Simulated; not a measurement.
**BaTiO3: a test of stability by relaxation**

The task, for BaTiO3: break the symmetry and see whether a relaxation comes back.

Method: DFT r2SCAN, scalar-relativistic, plane waves, PAW.

## Step 1: The system as given

The structure is tetragonal, space group P4mm (No. 99). Conventional cell: a = 3.972 Å, b = 3.972 Å, c = 4.112 Å, α = 90.00°, β = 90.00°, γ = 90.00°. Ba (site symmetry 4mm) is surrounded by 12 O at 2.79 to 2.92 Å. Around Ti (site symmetry 4mm) lie 5 O at 1.82 to 1.99 Å. O (site symmetry 4mm) is surrounded by 1 Ti at 1.82 Å. O (site symmetry 2mm) has 2 Ti at 1.99 Å and 4 Ba at 2.79 to 2.92 Å as nearest neighbours.

Coordinates:

```cif
data_structure
_symmetry_space_group_name_H-M 'P 1'
_symmetry_Int_Tables_number 1
_cell_length_a 3.9723
_cell_length_b 3.9723
_cell_length_c 4.1124
_cell_angle_alpha 90.000
_cell_angle_beta 90.000
_cell_angle_gamma 90.000
_cell_volume 64.89
loop_
_atom_site_label
_atom_site_type_symbol
_atom_site_fract_x
_atom_site_fract_y
_atom_site_fract_z
_atom_site_occupancy
Ba1 Ba 0.00000 0.00000 0.99261 1
Ti1 Ti 0.50000 0.50000 0.47453 1
O1 O 0.50000 0.50000 0.03157 1
O2 O 0.50000 0.00000 0.51464 1
O3 O 0.00000 0.50000 0.51464 1
```

It is the result of an earlier relaxation at this level (volume 12.98 Å³/atom; gap on the mesh: 2.23 eV).

## Step 2: Zero of energy

The reference gives a free energy of -10183.8274 eV, pressure 0.00 GPa, largest force 0.002 eV/Å and gap on the mesh 2.23 eV. It was computed beforehand with the settings of the runs below.

## Step 3: Breaking the symmetry

All atoms moved at random, sigma 0.15 Å a component. Displacements in the unstrained cell, with the mean shift removed:

| atom | ux (Å) | uy (Å) | uz (Å) |
| --- | --- | --- | --- |
| Ba1 | 0.064 | 0.045 | -0.071 |
| Ti2 | -0.132 | 0.131 | 0.093 |
| O3 | -0.003 | 0.001 | 0.011 |
| O4 | 0.106 | -0.018 | 0.112 |
| O5 | -0.034 | -0.159 | -0.145 |

## Step 4: Single point of the disturbed structure

input.yaml reads:

```yaml
crystal:
  lattice:
    - [3.9723167996, 0.0, 0.0]
    - [0.0, 3.9723167996, 0.0]
    - [0.0, 0.0, 4.1123825565]
  atoms:
    - { symbol: Ba, position: [0.0160056067, 0.011409977, 0.975443746] }
    - { symbol: Ti, position: [0.466812044, 0.5329128446, 0.4971023328] }
    - { symbol: O, position: [0.4991333001, 0.5001902561, 0.0341498914] }
    - { symbol: O, position: [0.5266092665, -0.0045313124, 0.5418168647] }
    - { symbol: O, position: [-0.0085602173, 0.4600182347, 0.479487165] }
basis:
  ecutwfc: 500
kpoints:
  mp_grid: { grid: [6, 6, 6] }
hamiltonian:
  xc: r2scan
scf:
  occupations: { method: gaussian, width: 0.05 }
output:
  forces: true
  stress: true
  eigenvalues: true
```

Run with:

```
> dft run input.yaml --threads 1 --pin off --max-ram 2560MiB --backend cpu --events-out ev --progress --plain --runs-dir out
```

The log of the run, cut to the lines that bear on the results:

```text
Warning: RAYON_NUM_THREADS=1 ignored (pool sized by the plan → 1); use --threads N
[...]
Pseudopotentials: kind: paw
Pseudopotential: Ba, paw, valence charge 10, recommended cutoff 500 eV (meta_gga), Ba.paw
Pseudopotential: Ti, paw, valence charge 12, recommended cutoff 500 eV (meta_gga), Ti.paw
Pseudopotential: O, paw, valence charge 6, recommended cutoff 500 eV (meta_gga), O.paw
Functional definition: r2SCAN
[...]
Crystal: 5 atoms, lattice volume = 64.891 Å³
Basis set: ecut = 500 eV, 1655 PW (Γ), exchange–correlation on 120×120×120 points (64 copies of the dense FFT grid, shifted against one another)
Bands: 25, of which v1, the nominal top of the filled ones, is band 20 counted from 1 (19 counted from 0)
Symmetry: 1 space group operations
Space group: P1 (ITA 1), of the structure as read, at distance tolerance 4.0e-5 Å
k-points: 112 of 216 (time reversal used)
[...]
SCF iter   1: F=—  HF=-10183.305997 eV  |F-HF|=—  |Δ(HF+E_count)|=         —  Δρ=2.15e-2  dr2=3.82e-1  dr2_τ=2.44e-1  ethr=1.77e-3  ⟨swp⟩=6.1  Hψ=14078  notcnv=0
[...]
SCF iter   8: F=-10183.403802 eV  HF=-10183.403802 eV  |F-HF|=4.32e-8  |Δ(HF+E_count)|=   1.35e-8  Δρ=9.08e-6  dr2=5.12e-8  dr2_τ=6.62e-9  ethr=2.50e-10  ⟨swp⟩=4.9  Hψ=10296  notcnv=0
[...]
SCF converged after 8 iterations
Free energy (F): -10183.403802 eV
[...]
E sigma→0 (E₀):  -10183.403802 eV
Fermi energy:    11.098315 eV
[...]
--- Forces (eV/Å), atoms counted from 1 ---
  atom   1  Ba    -0.79237255     0.05486616     0.92254463
  atom   2  Ti     0.88407720    -0.71808235    -1.09118882
  atom   3  O     -0.26662494     0.28839349    -0.25988020
  atom   4  O     -0.97746660    -0.73811253    -0.46481017
  atom   5  O      1.15243386     1.11293403     0.89329411
[...]
--- Stress (GPa, compression-positive) ---
        1.359334      -1.306226      -0.514961
       -1.306225       1.737545      -1.447494
       -0.514961      -1.447495      -1.908319
  P = ⅓ Tr σ = 0.3962 GPa (3.962 kbar)
--- Band table (eV; the first three rows and the last of 112) ---
  k-point 0: bands = ["-48.8430", "-24.0358", "-24.0250", "-24.0012", "-15.5046", "-8.0147", "-7.3606", "-7.2253", "-0.3150", "-0.2531", "-0.2310", "7.2145", "7.4188", "7.5646", "8.2439", "8.3586", "8.6071", "9.0555", "9.3916", "9.4343", "12.4049", "12.6246", "13.3360", "14.3539"]
[...]
```

Wall time 41 s (1 thread of Intel Xeon Platinum 8259CL at 2.50GHz (Skylake/Cascade Lake), shared host); peak memory 0.61 GiB.

## Step 5: Relaxation of the disturbed structure

Changes to input.yaml since step 4:

```diff
@@ -23 +23,6 @@
   eigenvalues: true
+relax:
+  adjacent_minimum: "off"
+  f_tol: 0.01
+  max_steps: 80
+  cell: { stress_tol: 0.1 }
```

Run with:

```
> dft run input.yaml --threads 1 --pin off --max-ram 2560MiB --backend cpu --events-out ev --progress --plain --runs-dir out
```

The log of the run:

```text
Warning: RAYON_NUM_THREADS=1 ignored (pool sized by the plan → 1); use --threads N
Engine: dft, x86_64-unknown-linux-gnu
[... 5 set-up lines as earlier in the session ...]
  parameter k0 = 0.174
  parameter k1 = 0.065
  parameter a1 = 4.9479
  exchange = r2scan_x(k0 = k0, k1 = k1, a1 = a1)
  correlation = r2scan_c
Crystal: 5 atoms, lattice volume = 64.891 Å³
Basis set: ecut = 500 eV, 1655 PW (Γ), exchange–correlation on 120×120×120 points (64 copies of the dense FFT grid, shifted against one another)
Bands: 25, of which v1, the nominal top of the filled ones, is band 20 counted from 1 (19 counted from 0)
[... 2 set-up lines as earlier in the session ...]
k-points: 112 of 216 (time reversal used)
Non-local potential: Ba, projectors of the file, l = 0: 3, l = 1: 2, l = 2: 2, l = 3: 2
Non-local potential: Ti, projectors of the file, l = 0: 3, l = 1: 2, l = 2: 3, l = 3: 1
Non-local potential: O, projectors of the file, l = 0: 2, l = 1: 2, l = 2: 1
PAW form: soft (Blöchl's): semilocal exchange-correlation on the pseudo side does not see the compensation charge
PAW frozen core: Ba, regenerated for the run's functional (the file was generated under x = pbe(κ = 0.804, μ = 0.2195149727645171), c = pbe(β = 0.06672455060314922))
PAW frozen core: Ti, regenerated for the run's functional (the file was generated under x = pbe(κ = 0.804, μ = 0.2195149727645171), c = pbe(β = 0.06672455060314922))
PAW frozen core: O, regenerated for the run's functional (the file was generated under x = pbe(κ = 0.804, μ = 0.2195149727645171), c = pbe(β = 0.06672455060314922))
PAW one-centre angular grid: Ba, 302 points (default); XC on 160 Gauss nodes
PAW one-centre angular grid: Ti, 590 points (default); XC on 160 Gauss nodes
PAW one-centre angular grid: O, 302 points (default); XC on 160 Gauss nodes
Initial density: superposition of atomic densities (neutral atoms: chi_scale 0, normalization atom), corrected by the library's trained network
Initial wavefunctions: pseudopotential atomic-orbital guess
Functional: x = r2scan, c = r2scan; τ floored in thin density (d = 2e-4 eV/Å³)
SCF iter   1: F=—  HF=-10183.305997 eV  |F-HF|=—  |Δ(HF+E_count)|=         —  Δρ=2.15e-2  dr2=3.82e-1  dr2_τ=2.44e-1  ethr=1.77e-3  ⟨swp⟩=6.1  Hψ=14078  notcnv=0
preconditioner: auto → Resta (q_TF=auto, 2.517 Å⁻¹)  ε∞=5.0  [insulator: Δε(μ)=3.078 eV  Ē_g=12.967 eV  σ=0.050 eV  W_gap=1.00  n_scr=18 (ndim 8)  ℏωp=26.1 eV  f_vac=0.000  D(μ)=0.00/eV (n_scr^D=0)  ε∞_Penn≈5.0]
SCF iter   2: F=—  HF=-10183.412588 eV  |F-HF|=—  |Δ(HF+E_count)|=   1.07e-1  Δρ=1.18e-2  dr2=5.97e-2  dr2_τ=2.21e-2  ethr=9.55e-4  ⟨swp⟩=3.2  Hψ=6136  notcnv=0  defer=112
SCF iter   3: F=—  HF=-10183.404603 eV  |F-HF|=—  |Δ(HF+E_count)|=   7.98e-3  Δρ=3.63e-3  dr2=5.88e-3  dr2_τ=4.38e-4  ethr=1.49e-4  ⟨swp⟩=2.0  Hψ=4144  notcnv=0  defer=112
SCF iter   4: F=—  HF=-10183.403968 eV  |F-HF|=—  |Δ(HF+E_count)|=   6.36e-4  Δρ=1.57e-3  dr2=1.20e-3  dr2_τ=1.76e-4  ethr=1.47e-5  ⟨swp⟩=2.0  Hψ=4892  notcnv=0  defer=112
SCF iter   5: F=—  HF=-10183.403803 eV  |F-HF|=—  |Δ(HF+E_count)|=   1.64e-4  Δρ=3.58e-4  dr2=6.76e-5  dr2_τ=4.68e-6  ethr=3.01e-6  ⟨swp⟩=2.5  Hψ=3901  notcnv=0  defer=112
SCF iter   6: F=—  HF=-10183.403803 eV  |F-HF|=—  |Δ(HF+E_count)|=   3.12e-7  Δρ=8.52e-5  dr2=5.69e-6  dr2_τ=3.56e-7  ethr=1.69e-7  ⟨swp⟩=2.2  Hψ=3991  notcnv=0  defer=112
SCF iter   7: F=—  HF=-10183.403802 eV  |F-HF|=—  |Δ(HF+E_count)|=   4.76e-7  Δρ=1.48e-5  dr2=1.14e-7  dr2_τ=1.52e-8  ethr=1.42e-8  ⟨swp⟩=2.3  Hψ=4038  notcnv=0  defer=112
SCF iter   8: F=-10183.403802 eV  HF=-10183.403802 eV  |F-HF|=4.23e-8  |Δ(HF+E_count)|=   1.12e-8  Δρ=8.99e-6  dr2=5.04e-8  dr2_τ=6.65e-9  ethr=2.50e-10  ⟨swp⟩=10.0  Hψ=13539  notcnv=0
SCF 1 converged in 8 iterations: F = -10183.403802 eV  dr2 = 5.04e-8
relax step   1: F+E_penalty+E_count = -10183.40380231 eV  Δ(F+E_penalty+E_count) = +0.000e0 eV  max|allowed force component| = 1.152e0 eV/Å  Δτ_max = 0.0000 Å  P = +0.396 GPa  Ω = 64.891 Å³  (8 SCF iters, dr2 threshold 1.00e-7 eV, accepted)
Crystal: 5 atoms, lattice volume = 65.897 Å³
Basis set: ecut = 500 eV, 1689 PW (Γ), exchange–correlation on 120×120×120 points (64 copies of the dense FFT grid, shifted against one another)
Initial density: handed on by an earlier stage of this run
Initial wavefunctions: those handed on with the density
iter 1 solved again at ethr=5.77e-4 eV; its pass at ethr=3.10e-3 eV (dr2=2.31e-1 eV) is discarded
SCF iter   1: F=—  HF=-10183.355806 eV  |F-HF|=—  |Δ(HF+E_count)|=         —  Δρ=1.96e-2  dr2=2.33e-1  dr2_τ=2.71e0  ethr=5.77e-4  ⟨swp⟩=1.0  Hψ=15499  notcnv=0
preconditioner: auto → Resta (q_TF=auto, 2.510 Å⁻¹)  ε∞=5.3  [insulator: Δε(μ)=2.481 eV  Ē_g=12.543 eV  σ=0.050 eV  W_gap=1.00  n_scr=18 (ndim 8)  ℏωp=25.9 eV  f_vac=0.000  D(μ)=0.00/eV (n_scr^D=0)  ε∞_Penn≈5.3]
SCF iter   2: F=—  HF=-10183.750107 eV  |F-HF|=—  |Δ(HF+E_count)|=   3.94e-1  Δρ=9.91e-3  dr2=6.29e-2  dr2_τ=3.59e-3  ethr=5.77e-4  ⟨swp⟩=2.1  Hψ=5424  notcnv=0
SCF iter   3: F=—  HF=-10183.743576 eV  |F-HF|=—  |Δ(HF+E_count)|=   6.53e-3  Δρ=4.69e-3  dr2=1.60e-2  dr2_τ=1.79e-3  ethr=1.57e-4  ⟨swp⟩=2.1  Hψ=4717  notcnv=0
SCF iter   4: F=—  HF=-10183.741667 eV  |F-HF|=—  |Δ(HF+E_count)|=   1.91e-3  Δρ=1.72e-3  dr2=1.76e-3  dr2_τ=1.83e-4  ethr=4.01e-5  ⟨swp⟩=2.0  Hψ=4368  notcnv=0
SCF iter   5: F=—  HF=-10183.741834 eV  |F-HF|=—  |Δ(HF+E_count)|=   1.67e-4  Δρ=7.27e-4  dr2=3.18e-4  dr2_τ=4.11e-5  ethr=4.41e-6  ⟨swp⟩=2.0  Hψ=4089  notcnv=0
SCF iter   6: F=—  HF=-10183.741900 eV  |F-HF|=—  |Δ(HF+E_count)|=   6.60e-5  Δρ=3.65e-4  dr2=6.54e-5  dr2_τ=1.21e-5  ethr=7.95e-7  ⟨swp⟩=2.1  Hψ=4309  notcnv=0
SCF iter   7: F=—  HF=-10183.741900 eV  |F-HF|=—  |Δ(HF+E_count)|=   2.98e-7  Δρ=1.09e-4  dr2=4.36e-6  dr2_τ=9.20e-7  ethr=1.64e-7  ⟨swp⟩=2.0  Hψ=4357  notcnv=0
SCF iter   8: F=-10183.741902 eV  HF=-10183.741902 eV  |F-HF|=2.05e-7  |Δ(HF+E_count)|=   1.85e-6  Δρ=2.76e-5  dr2=2.66e-7  dr2_τ=2.85e-8  ethr=1.25e-9  ⟨swp⟩=4.0  Hψ=12002  notcnv=0
SCF 2 converged in 8 iterations: F = -10183.741902 eV  dr2 = 2.66e-7
relax step   2: F+E_penalty+E_count = -10183.74190200 eV  Δ(F+E_penalty+E_count) = -3.381e-1 eV  max|allowed force component| = 6.894e-1 eV/Å  Δτ_max = 0.1950 Å  P = -2.056 GPa  Ω = 65.897 Å³  energy of the carried Pulay correction = -4.332e-4 eV  (8 SCF iters, dr2 threshold 5.00e-7 eV, accepted)
Crystal: 5 atoms, lattice volume = 64.899 Å³
Basis set: ecut = 500 eV, 1657 PW (Γ), exchange–correlation on 120×120×120 points (64 copies of the dense FFT grid, shifted against one another)
iter 1 solved again at ethr=1.75e-5 eV; its pass at ethr=3.10e-3 eV (dr2=7.02e-3 eV) is discarded
SCF iter   1: F=—  HF=-10183.793893 eV  |F-HF|=—  |Δ(HF+E_count)|=         —  Δρ=3.81e-3  dr2=7.29e-3  dr2_τ=1.32e-1  ethr=1.75e-5  ⟨swp⟩=1.6  Hψ=14544  notcnv=0
preconditioner: auto → Resta (q_TF=auto, 2.517 Å⁻¹)  ε∞=5.2  [insulator: Δε(μ)=2.697 eV  Ē_g=12.775 eV  σ=0.050 eV  W_gap=1.00  n_scr=18 (ndim 8)  ℏωp=26.1 eV  f_vac=0.000  D(μ)=0.00/eV (n_scr^D=0)  ε∞_Penn≈5.2]
SCF iter   2: F=—  HF=-10183.797938 eV  |F-HF|=—  |Δ(HF+E_count)|=   4.05e-3  Δρ=1.87e-3  dr2=2.05e-3  dr2_τ=1.81e-4  ethr=1.75e-5  ⟨swp⟩=2.0  Hψ=5348  notcnv=0
SCF iter   3: F=—  HF=-10183.797814 eV  |F-HF|=—  |Δ(HF+E_count)|=   1.24e-4  Δρ=1.05e-3  dr2=7.20e-4  dr2_τ=9.33e-5  ethr=5.13e-6  ⟨swp⟩=2.2  Hψ=4575  notcnv=0
SCF iter   4: F=—  HF=-10183.797761 eV  |F-HF|=—  |Δ(HF+E_count)|=   5.38e-5  Δρ=3.40e-4  dr2=6.95e-5  dr2_τ=8.21e-6  ethr=1.80e-6  ⟨swp⟩=2.0  Hψ=3914  notcnv=0
SCF iter   5: F=—  HF=-10183.797779 eV  |F-HF|=—  |Δ(HF+E_count)|=   1.87e-5  Δρ=1.29e-4  dr2=6.71e-6  dr2_τ=9.66e-7  ethr=1.74e-7  ⟨swp⟩=2.4  Hψ=4183  notcnv=0
SCF iter   6: F=—  HF=-10183.797784 eV  |F-HF|=—  |Δ(HF+E_count)|=   4.16e-6  Δρ=7.14e-5  dr2=2.52e-6  dr2_τ=4.37e-7  ethr=1.68e-8  ⟨swp⟩=2.0  Hψ=4420  notcnv=0
SCF iter   7: F=-10183.797784 eV  HF=-10183.797784 eV  |F-HF|=3.75e-8  |Δ(HF+E_count)|=   1.49e-8  Δρ=1.19e-5  dr2=4.54e-8  dr2_τ=6.03e-9  ethr=1.25e-9  ⟨swp⟩=3.0  Hψ=11742  notcnv=0
SCF 3 converged in 7 iterations: F = -10183.797784 eV  dr2 = 4.54e-8
relax step   3: F+E_penalty+E_count = -10183.79778355 eV  Δ(F+E_penalty+E_count) = -5.588e-2 eV  max|allowed force component| = 4.166e-1 eV/Å  Δτ_max = 0.0361 Å  P = +0.486 GPa  Ω = 64.899 Å³  energy of the carried Pulay correction = -3.710e-6 eV  (7 SCF iters, dr2 threshold 5.00e-7 eV, accepted)
[... 12 lines left out ...]
relax step   4: F+E_penalty+E_count = -10183.83104776 eV  Δ(F+E_penalty+E_count) = -3.326e-2 eV  max|allowed force component| = 1.540e-1 eV/Å  Δτ_max = 0.0446 Å  P = +0.399 GPa  Ω = 64.965 Å³  energy of the carried Pulay correction = -3.242e-5 eV  (7 SCF iters, dr2 threshold 5.00e-7 eV, accepted)
[... 12 lines left out ...]
relax step   5: F+E_penalty+E_count = -10183.83669401 eV  Δ(F+E_penalty+E_count) = -5.646e-3 eV  max|allowed force component| = 5.386e-2 eV/Å  Δτ_max = 0.0285 Å  P = +0.069 GPa  Ω = 65.301 Å³  energy of the carried Pulay correction = -1.777e-4 eV  (7 SCF iters, dr2 threshold 5.00e-7 eV, accepted)
[... 12 lines left out ...]
relax step   6: F+E_penalty+E_count = -10183.83741900 eV  Δ(F+E_penalty+E_count) = -7.250e-4 eV  max|allowed force component| = 3.805e-3 eV/Å  Δτ_max = 0.0096 Å  P = -0.030 GPa  Ω = 65.169 Å³  energy of the carried Pulay correction = -1.206e-4 eV  (7 SCF iters, dr2 threshold 1.81e-7 eV, accepted)
Initial wavefunctions: pseudopotential atomic-orbital guess (no wavefunctions were taken with the density)
iter 1 solved again at ethr=3.12e-8 eV; its pass at ethr=3.10e-3 eV (dr2=1.25e-5 eV) is discarded
SCF iter   1: F=—  HF=-10183.837468 eV  |F-HF|=—  |Δ(HF+E_count)|=         —  Δρ=1.39e-4  dr2=4.51e-7  dr2_τ=1.77e-6  ethr=3.12e-8  ⟨swp⟩=3.0  Hψ=22096  notcnv=0
preconditioner: auto → Resta (q_TF=auto, 2.515 Å⁻¹)  ε∞=5.1  [insulator: Δε(μ)=2.868 eV  Ē_g=12.787 eV  σ=0.050 eV  W_gap=1.00  n_scr=18 (ndim 8)  ℏωp=26.0 eV  f_vac=0.000  D(μ)=0.00/eV (n_scr^D=0)  ε∞_Penn≈5.1]
SCF iter   2: F=—  HF=-10183.837509 eV  |F-HF|=—  |Δ(HF+E_count)|=   4.16e-5  Δρ=7.04e-5  dr2=1.19e-7  dr2_τ=1.55e-6  ethr=1.13e-9  ⟨swp⟩=2.0  Hψ=4695  notcnv=0
SCF iter   3: F=—  HF=-10183.837522 eV  |F-HF|=—  |Δ(HF+E_count)|=   1.21e-5  Δρ=4.45e-6  dr2=9.79e-9  dr2_τ=1.86e-9  ethr=2.96e-10  ⟨swp⟩=2.0  Hψ=4746  notcnv=0
SCF iter   4: F=—  HF=-10183.837522 eV  |F-HF|=—  |Δ(HF+E_count)|=  5.62e-10  Δρ=1.19e-6  dr2=3.25e-10  dr2_τ=1.64e-10  ethr=2.45e-11  ⟨swp⟩=2.0  Hψ=4002  notcnv=0
SCF iter   5: F=-10183.837522 eV  HF=-10183.837522 eV  |F-HF|=2.00e-11  |Δ(HF+E_count)|=  8.13e-10  Δρ=5.55e-7  dr2=1.36e-10  dr2_τ=2.64e-11  ethr=1.00e-12  ⟨swp⟩=4.7  Hψ=10606  notcnv=0
SCF 7 converged in 5 iterations: F = -10183.837522 eV  dr2 = 1.36e-10
relax step   7: F+E_penalty+E_count = -10183.83752152 eV  Δ(F+E_penalty+E_count) = -1.025e-4 eV  max|allowed force component| = 3.382e-3 eV/Å  Δτ_max = 0.0000 Å  P = -0.031 GPa  Ω = 65.169 Å³  stress off target by 4.62e-2 GPa  SCF on the basis re-selected at this cell (its energy is not comparable with the rows above)  (5 SCF iters)
basis re-selected at this cell: Δ(F+E_penalty+E_count) = -1.025e-4 eV, ΔP = -0.002 GPa vs the last step (what re-selecting the basis moved, of the pressure what is left beyond the Pulay correction that the steps carried, after the strain that the cell walked since its last selection, with what the two solves' SCF thresholds leave and, on support functions, any second-order correction that the steps lacked; it is no measure of the basis error at this ecutwfc). This SCF's stress stands 4.62e-2 GPa from its target on what of the cell is left free (relax.cell.stress_tol is 1.00e-1 GPa) and its largest allowed force component is 3.38e-3 eV/Å (relax.f_tol is 1.00e-2 eV/Å): within both
SCF converged after 5 iterations
Free energy (F): -10183.837522 eV
Harris-Foulkes:  -10183.837522 eV  (|F-HF|=2.00e-11)
Internal energy: -10183.837522 eV  (E = F + TS)
E sigma→0 (E₀):  -10183.837522 eV
Fermi energy:    11.132556 eV
--- Per-component energies (eV) ---
  E_band       = -182.039988
  E_kinetic    = 974.132047
  E_local      = -2140.473653  (includes V_loc(G=0)·N_el)
  E_nonlocal   = 199.855224
  E_hartree    = 836.632476
  E_xc         = -475.236249
  E_vxc        = -604.259462  (∫ρ·V_xc dr)
  E_paw        = -6785.310815  (= ΣΔE_a)
  E_vpaw       = -321.428877  (= ΣTr[D̂ρ^β])
  E_aug_tail   = 0.003168  (compensation charges beyond the density's cutoff)
  E_vtau       = 36.866656  (kinetic-family band-sum trace: ∫τ·v_τ [+ j·A + Jᵃ·Aᵃ] dr)
  E_ewald      = -2793.160856
  E_core_change = -0.278864  (= ΣΔE_core)
  E_smearing   = -0.000000  (= −TS)
  E_closure    = -0.000000  (closes the sum)
  Σ components = -10183.837522   (vs F -10183.837522, Δ=0.00e0)
--- Forces (eV/Å), atoms counted from 1 ---
  atom   1  Ba     0.00010784    -0.00018985     0.00015158
  atom   2  Ti     0.00150591    -0.00205761     0.00117252
  atom   3  O      0.00038615    -0.00025232    -0.00302666
  atom   4  O      0.00065300     0.00338804     0.00073697
  atom   5  O     -0.00269803    -0.00085765     0.00104125
  max |Σ_I F_I| component: 7.57e-5 eV/Å
--- Stress (GPa, compression-positive) ---
       -0.013275       0.007301      -0.008443
        0.007301      -0.042887       0.001393
       -0.008443       0.001393      -0.037544
  P = ⅓ Tr σ = -0.0312 GPa (-0.312 kbar)
--- Band table (eV; the first three rows and the last of 112) ---
  k-point 0: bands = ["-48.7905", "-23.9853", "-23.9836", "-23.9804", "-15.6270", "-8.0140", "-7.3909", "-7.3888", "-0.3978", "-0.3968", "-0.3953", "7.4674", "7.4694", "7.4744", "8.3371", "8.3391", "8.6143", "9.1486", "9.2715", "9.2722", "12.5665", "12.5755", "12.7269", "14.5742", "14.5760"]
  k-point 1: bands = ["-48.7903", "-23.9969", "-23.9845", "-23.9804", "-15.5974", "-8.0307", "-7.3826", "-7.3621", "-0.3594", "-0.3566", "-0.3060", "7.0198", "7.3996", "7.4160", "8.0973", "8.1196", "8.4600", "8.7566", "9.1595", "9.2078", "12.6072", "12.9043", "12.9356", "14.5716", "15.1915"]
  k-point 2: bands = ["-48.7899", "-24.0233", "-23.9835", "-23.9795", "-15.5369", "-8.1410", "-7.3679", "-7.2154", "-0.2807", "-0.2747", "-0.1265", "6.1897", "7.1872", "7.2054", "7.7882", "7.8045", "8.1659", "8.2917", "8.8800", "8.9491", "12.6800", "13.5055", "13.6256", "14.5566", "15.9717"]
  k-point 111: bands = ["-48.7880", "-24.0328", "-24.0314", "-24.0279", "-15.3652", "-7.1932", "-7.1780", "-7.1745", "-1.0760", "-1.0730", "-1.0634", "5.3847", "6.0305", "6.0325", "7.3476", "7.3507", "7.3998", "9.6723", "9.6777", "9.6986", "14.3725", "14.5489", "14.5528", "16.9494", "16.9568"]
--- Relaxed structure (6 steps of the walk, 6 accepted, 1 SCFs on fresh bases) ---
  F+E_penalty+E_count = -10183.83752152 eV   max|allowed force component| = 3.382e-3 eV/Å   (the final SCF, on the basis selected at the relaxed cell)
  cell:  # Å, volume = 65.1691 Å³
    - [4.02170690924552, -0.007389088956395005, 0.007164605351020056]
    - [-0.007389088956395005, 4.026397368868063, -0.007331781846862012]
    - [0.007417232702262904, -0.007590303919902565, 4.024565557055062]
  atoms:
    - { symbol: Ba, position: [-0.0069336330958263, 0.007225984632305354, 0.9984981726533848] }
    - { symbol: Ti, position: [0.47975038895462857, 0.5209004312095377, 0.4849750900793077] }
    - { symbol: O, position: [0.5059411048466536, 0.49394809790789324, 0.021317566934446495] }
    - { symbol: O, position: [0.505867025800321, -0.015949134347892975, 0.5115299872961978] }
    - { symbol: O, position: [0.015375113494223137, 0.4938746205981567, 0.5116791829366627] }
```

Run time: 5.3 min. Hardware: 1 thread of Intel Xeon Platinum 8259CL at 2.50GHz (Skylake/Cascade Lake), shared host; peak memory 0.63 GiB.

The steps of the relaxation:

| step | energy from step 1 (eV/cell) | largest force component (eV/Å) | pressure (GPa) | volume (Å³) |
| --- | --- | --- | --- | --- |
| 1 | 0.0000 | 1.1524 | 0.40 | 64.89 |
| 2 | -0.3381 | 0.6894 | -2.06 | 65.90 |
| 3 | -0.3940 | 0.4166 | 0.49 | 64.90 |
| 4 | -0.4272 | 0.1540 | 0.40 | 64.97 |
| 5 | -0.4329 | 0.0539 | 0.07 | 65.30 |
| 6 | -0.4336 | 0.0038 | -0.03 | 65.17 |
| 7 | -0.4337 | 0.0034 | -0.03 | 65.17 |

Step 1 is the start. Step 7 repeats the geometry before it on a plane-wave basis chosen anew for that cell, so its energy need not be comparable with the rows above.

|  | before | after | change |
| --- | --- | --- | --- |
| a (Å) | 3.972 | 4.022 | +1.2 % |
| b (Å) | 3.972 | 4.026 | +1.4 % |
| c (Å) | 4.112 | 4.025 | -2.1 % |
| α (°) | 90.00 | 90.21 | +0.2 % |
| β (°) | 90.00 | 89.79 | -0.2 % |
| γ (°) | 90.00 | 90.21 | +0.2 % |
| volume (Å³/atom) | 12.98 | 13.03 | +0.4 % |
| shortest distance (Å) | 1.862 | 1.870 | +0.4 % |
| space group (0.01 Å) | P1 | R3m | changed |

## Step 6: The disturbance

All atoms moved at random, sigma 0.1 Å a component. Displacements in the unstrained cell, with the mean shift removed:

```
atom  ux (Å)  uy (Å)  uz (Å)
 Ba1   0.022   0.019   0.015
 Ti2   0.069  -0.152  -0.153
  O3  -0.104   0.150   0.035
  O4   0.005   0.050   0.141
  O5   0.009  -0.067  -0.039
```

(Part 1 of 2 ends here.)
